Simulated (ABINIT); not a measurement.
# MnRu (P-6m2) in ABINIT: reference runs

Aim: a first look at MnRu with PBE, on the cell as given and on a disturbed one.

Program: ABINIT 10.8.3 (patched build). These are calculated values, not measurements. Logs are shortened: lines on timing, memory, paths and dates and some standing lists are left out, and cuts for length are marked. The log counts tension as positive stress, the text compression.

### Step 1. Starting point

The structure is hexagonal, space group P-6m2 (No. 187). The conventional cell has a = 2.625 Å, b = 2.625 Å, c = 4.066 Å, α = 90.00°, β = 90.00°, γ = 120.00°. Ru (site symmetry -6m2) has 6 Mn at 2.54 Å and 6 Ru at 2.63 Å as nearest neighbours. Mn (site symmetry -6m2) is surrounded by 6 Ru at 2.54 Å and 6 Mn at 2.63 Å.

The cell comes from a database or a generator and needn't be the stable form of this composition.

### Step 2. Equation of state, PBE, collinear spin, ferromagnetic start

run.abi reads:

```
ndtset 7
scalecart1 3*0.9795861087
scalecart2 3*0.9864848297
scalecart3 3*0.9932883884
scalecart4 3*1.0000000000
scalecart5 3*1.0066227096
scalecart6 3*1.0131594038
scalecart7 3*1.0196128224

pp_dirpath "./"
pseudos "Ru.GGA_PBE-JTH.xml, Mn.GGA_PBE-JTH.xml"

acell 3*1.0
rprim
     4.9609451966     0.0000000000     0.0000000000
    -2.4804725983     4.2963045671     0.0000000000
     0.0000000000     0.0000000000     7.6826950712
ntypat 2
znucl 44 25
natom 2
typat 1 2
xred
     0.3333333333     0.6666666667     0.0000000000
     0.6666666667     0.3333333333     0.5000000000

ecut 707.496042 eV
pawecutdg 48.0
pawxcdev 0

kptopt 1
ngkpt 12 12 7
nshiftk 1
shiftk 0.0 0.0 0.0

ixc 11

nband 21
occopt 3
tsmear 0.00183747

nsppol 2
spinat
     0.0000000000     0.0000000000     1.0000000000
     0.0000000000     0.0000000000     4.0000000000

nstep 100
tolvrs 1.0e-9

iomode 3
prtwf 0
prtden 0
prteig 0
prtebands 0
```

Potentials or basis: JTH PAW PBE v2.0.

Started as:

```sh
> mpirun --bind-to none -np 4 abinit run.abi > log 2>&1
```

run.abo:

```text
.Version 10.8.3 of ABINIT
 DATASET    1 : space group P-6 m 2 (#187); Bravais hP (primitive hexag.)
================================================================================
 Values of the parameters that define the memory need for DATASET  1.
     intxc =       0    ionmov =       0      iscf =      17    lmnmax =      18
     lnmax =       6     mgfft =      36  mpssoang =       3    mqgrid =    3001
     natom =       2  nloc_mem =       2    nspden =       2   nspinor =       1
    nsppol =       2      nsym =      12    n1xccc =       1    ntypat =       2
    occopt =       3   xclevel =       2
       mpw =        1008          nfft =       20736          nkpt =          76
Pmy_natom=         1
 PAW method is used; the additional fine FFT grid is defined by:
   mgfftf=        48    nfftf =     49152
================================================================================
================================================================================
[... 77 lines left out ...]
================================================================================
 Values of the parameters that define the memory need for DATASET  7.
     intxc =       0    ionmov =       0      iscf =      17    lmnmax =      18
     lnmax =       6     mgfft =      36  mpssoang =       3    mqgrid =    3001
     natom =       2  nloc_mem =       2    nspden =       2   nspinor =       1
    nsppol =       2      nsym =      12    n1xccc =       1    ntypat =       2
    occopt =       3   xclevel =       2
       mpw =        1112          nfft =       20736          nkpt =          76
Pmy_natom=         1
 PAW method is used; the additional fine FFT grid is defined by:
   mgfftf=        50    nfftf =     51200
================================================================================
================================================================================

--------------------------------------------------------------------------------
------------- Echo of variables that govern the present computation ------------
--------------------------------------------------------------------------------
 -outvars: echo values of preprocessed input variables --------
            acell      1.0000000000E+00  1.0000000000E+00  1.0000000000E+00 Bohr
              amu      1.01070000E+02  5.49380500E+01
             ecut      2.60000000E+01 Hartree
                       outvar_i_n : Printing only first  50 k-points.
              ixc          11
           jdtset        1    2    3    4    5    6    7
                       outvar_i_n : Printing only first  50 k-points.
         kptrlatt       12    0    0      0   12    0      0    0    7
          kptrlen1     5.26810296E+01
          kptrlen2     5.30520350E+01
          kptrlen3     5.34179226E+01
          kptrlen4     5.37788655E+01
          kptrlen5     5.41350273E+01
          kptrlen6     5.44865633E+01
          kptrlen7     5.48336208E+01
            natom           2
            nband          21
           ndtset           7
            ngfft          24      24      36
          ngfftdg1         32      32      48
          ngfftdg2         32      32      48
          ngfftdg3         32      32      48
          ngfftdg4         32      32      48
          ngfftdg5         32      32      50
          ngfftdg6         32      32      50
          ngfftdg7         32      32      50
             nkpt          76
           nspden           2
           nsppol           2
            nstep         100
             nsym          12
           ntypat           2
                       prtocc : prtvol=0, do not print more k-points.
                       1.000000  1.000000  1.000000  1.000000  1.000000  1.000000
                       1.000000  1.000000  1.000000  1.000000  1.000000  1.000000
                       1.000000  1.000000  1.000000  1.000000  0.000000  0.000000
                       0.000000  0.000000  0.000000
                       1.000000  1.000000  1.000000  1.000000  1.000000  1.000000
                       1.000000  1.000000  1.000000  1.000000  1.000000  1.000000
                       1.000000  1.000000  1.000000  1.000000  0.000000  0.000000
                       0.000000  0.000000  0.000000
                       1.000000  1.000000  1.000000  1.000000  1.000000  1.000000
                       1.000000  1.000000  1.000000  1.000000  1.000000  1.000000
                       1.000000  1.000000  1.000000  1.000000  0.000000  0.000000
                       0.000000  0.000000  0.000000
                       1.000000  1.000000  1.000000  1.000000  1.000000  1.000000
                       1.000000  1.000000  1.000000  1.000000  1.000000  1.000000
                       1.000000  1.000000  1.000000  1.000000  0.000000  0.000000
[... 216 lines left out ...]
                       0.0000000000E+00  0.0000000000E+00  4.0000000000E+00
           tolvrs      1.00000000E-09
           tsmear      1.83747000E-03 Hartree
            typat      1  2
           useylm           1
                       outvars : Printing only first  50 k-points.
           xangst1    -1.2858145050E-10  1.4847302351E+00  0.0000000000E+00
                       1.2858141012E+00  7.4236511760E-01  1.9912571631E+00
           xangst2    -1.2948698482E-10  1.4951864263E+00  0.0000000000E+00
                       1.2948694284E+00  7.4759321321E-01  2.0052805629E+00
           xangst3    -1.3038002583E-10  1.5054983828E+00  0.0000000000E+00
                       1.3037998446E+00  7.5274919144E-01  2.0191105212E+00
           xangst4    -1.3126097415E-10  1.5156709777E+00  0.0000000000E+00
                       1.3126095703E+00  7.5783548890E-01  2.0327535736E+00
           xangst5    -1.3213026538E-10  1.5257088265E+00  0.0000000000E+00
                       1.3213026023E+00  7.6285441327E-01  2.0462159102E+00
           xangst6    -1.3298827271E-10  1.5356163041E+00  0.0000000000E+00
                       1.3298827296E+00  7.6780815211E-01  2.0595033987E+00
           xangst7    -1.3383557107E-10  1.5453975634E+00  0.0000000000E+00
                       1.3383535487E+00  7.7269878175E-01  2.0726216084E+00
            xcart1    -2.4298372632E-10  2.8057335153E+00  0.0000000000E+00
                       2.4298365001E+00  1.4028667577E+00  3.7629306846E+00
            xcart2    -2.4469493817E-10  2.8254928530E+00  0.0000000000E+00
                       2.4469485885E+00  1.4127464265E+00  3.7894310695E+00
            xcart3    -2.4638254110E-10  2.8449796265E+00  0.0000000000E+00
                       2.4638246294E+00  1.4224898133E+00  3.8155659029E+00
            xcart4    -2.4804729216E-10  2.8642030449E+00  0.0000000000E+00
                       2.4804725981E+00  1.4321015225E+00  3.8413475356E+00
            xcart5    -2.4969001451E-10  2.8831718299E+00  0.0000000000E+00
                       2.4969000477E+00  1.4415859150E+00  3.8667876648E+00
            xcart6    -2.5131141339E-10  2.9018942493E+00  0.0000000000E+00
                       2.5131141386E+00  1.4509471247E+00  3.8918973790E+00
            xcart7    -2.5291257523E-10  2.9203781505E+00  0.0000000000E+00
                       2.5291216666E+00  1.4601890753E+00  3.9166872026E+00
             xred      3.3333333330E-01  6.6666666670E-01  0.0000000000E+00
                       6.6666666663E-01  3.3333333337E-01  5.0000000000E-01
            znucl       44.00000   25.00000

================================================================================

 chkinp: Checking input parameters for consistency, jdtset=   1.

 chkinp: Checking input parameters for consistency, jdtset=   2.
[... 40 lines left out ...]
 getcut: wavevector=  0.0000  0.0000  0.0000  ngfft=  32  32  48
         ecut(hartree)=     48.000   => boxcut(ratio)=   2.04503

--- Pseudopotential description ------------------------------------------------
- pspini: atom type   1  psp file is ./Ru.GGA_PBE-JTH.xml
 Pseudopotential format is: paw10
 basis_size (lnmax)=  6 (lmn_size= 18), orbitals=   0   0   1   1   2   2
 Spheres core radius: rc_sph= 2.21046734
 Shapefunction is SIN type: shapef(r)=[sin(pi*r/rshp)/(pi*r/rshp)]**2
 Radius for shape functions =  2.00219127
 Compensation charge density is not taken into account in XC energy/potential

- pspini: atom type   2  psp file is ./Mn.GGA_PBE-JTH.xml
 Pseudopotential format is: paw10
 basis_size (lnmax)=  6 (lmn_size= 18), orbitals=   0   0   1   1   2   2
 Spheres core radius: rc_sph= 2.11191681
 Shapefunction is SIN type: shapef(r)=[sin(pi*r/rshp)/(pi*r/rshp)]**2
 Radius for shape functions =  1.80270168
 Compensation charge density is not taken into account in XC energy/potential

   1.92200671E+03                                ecore*ucvol(ha*bohr**3)
--------------------------------------------------------------------------------

================================================================================

--- !BeginCycle
iteration_state: {dtset: 1, }
solver: {iscf: 17, nstep: 100, nline: 4, wfoptalg: 10, }
tolerances: {tolvrs: 1.00E-09, }
...
[... 1463 lines left out ...]
-Cartesian components of stress tensor (GPa)         [Pressure= -9.7901E+00 GPa]
- sigma(1 1)=  1.01898625E+01  sigma(3 2)=  0.00000000E+00
- sigma(2 2)=  1.01898625E+01  sigma(3 1)=  0.00000000E+00
- sigma(3 3)=  8.99068834E+00  sigma(2 1)=  0.00000000E+00

== END DATASET(S) ==============================================================
================================================================================

 -outvars: echo values of variables after computation  --------
            acell      1.0000000000E+00  1.0000000000E+00  1.0000000000E+00 Bohr
           etotal1    -2.0050394843E+02
           etotal2    -2.0050677183E+02
           etotal3    -2.0050869718E+02
           etotal4    -2.0050982396E+02
           etotal5    -2.0051022891E+02
           etotal6    -2.0050999402E+02
           etotal7    -2.0050918144E+02
            fcart1    -1.1081590152E-28 -6.3979590569E-29 -0.0000000000E+00
                       1.1081590152E-28  6.3979590569E-29 -0.0000000000E+00
            fcart2     2.2008187958E-28  1.2706433242E-28 -0.0000000000E+00
                      -2.2008187958E-28 -1.2706433242E-28 -0.0000000000E+00
            fcart3    -0.0000000000E+00 -0.0000000000E+00 -0.0000000000E+00
                      -0.0000000000E+00 -0.0000000000E+00 -0.0000000000E+00
            fcart4     3.2566115324E-28  1.8802055449E-28 -0.0000000000E+00
                      -3.2566115324E-28 -1.8802055449E-28 -0.0000000000E+00
            fcart5     1.0783952787E-28  6.2261180445E-29 -0.0000000000E+00
                      -1.0783952787E-28 -6.2261180445E-29 -0.0000000000E+00
[... 38 lines left out ...]
                       0.0000000000E+00  0.0000000000E+00  0.0000000000E+00
           xangst1    -1.2858145050E-10  1.4847302351E+00  0.0000000000E+00
                       1.2858141012E+00  7.4236511760E-01  1.9912571631E+00
           xangst2    -1.2948698482E-10  1.4951864263E+00  0.0000000000E+00
                       1.2948694284E+00  7.4759321321E-01  2.0052805629E+00
           xangst3    -1.3038002583E-10  1.5054983828E+00  0.0000000000E+00
                       1.3037998446E+00  7.5274919144E-01  2.0191105212E+00
           xangst4    -1.3126097415E-10  1.5156709777E+00  0.0000000000E+00
                       1.3126095703E+00  7.5783548890E-01  2.0327535736E+00
           xangst5    -1.3213026538E-10  1.5257088265E+00  0.0000000000E+00
                       1.3213026023E+00  7.6285441327E-01  2.0462159102E+00
           xangst6    -1.3298827271E-10  1.5356163041E+00  0.0000000000E+00
                       1.3298827296E+00  7.6780815211E-01  2.0595033987E+00
           xangst7    -1.3383557107E-10  1.5453975634E+00  0.0000000000E+00
                       1.3383535487E+00  7.7269878175E-01  2.0726216084E+00
             xred      3.3333333330E-01  6.6666666670E-01  0.0000000000E+00
                       6.6666666663E-01  3.3333333337E-01  5.0000000000E-01
 Calculation completed.
```

It took 6.5 min on 4 MPI ranks of Arm Neoverse V1, shared host; peak memory 0.72 GiB.

Results:

```yaml
Equilibrium_volume: 12.40 Å³/atom
Bulk_modulus_at_fixed_shape_and_positions: 291 GPa
Pressure_derivative_of_the_bulk_modulus: 4.6
```

Energy against volume, from the lowest point:
| volume (Å³/atom) | energy (meV/atom) |
| --- | --- |
| 11.404 | 85.45 |
| 11.647 | 47.04 |
| 11.890 | 20.84 |
| 12.132 | 5.51 |
| 12.375 | 0.00 |
| 12.618 | 3.20 |
| 12.860 | 14.25 |

Caveat: pressures at fixed basis lie under the slope of the energies; the cell was scaled at fixed shape and fractional positions, which overstates the stiffness of a crystal with free parameters, most of all of layers and chains.

(Continued in part 2 of 2.)
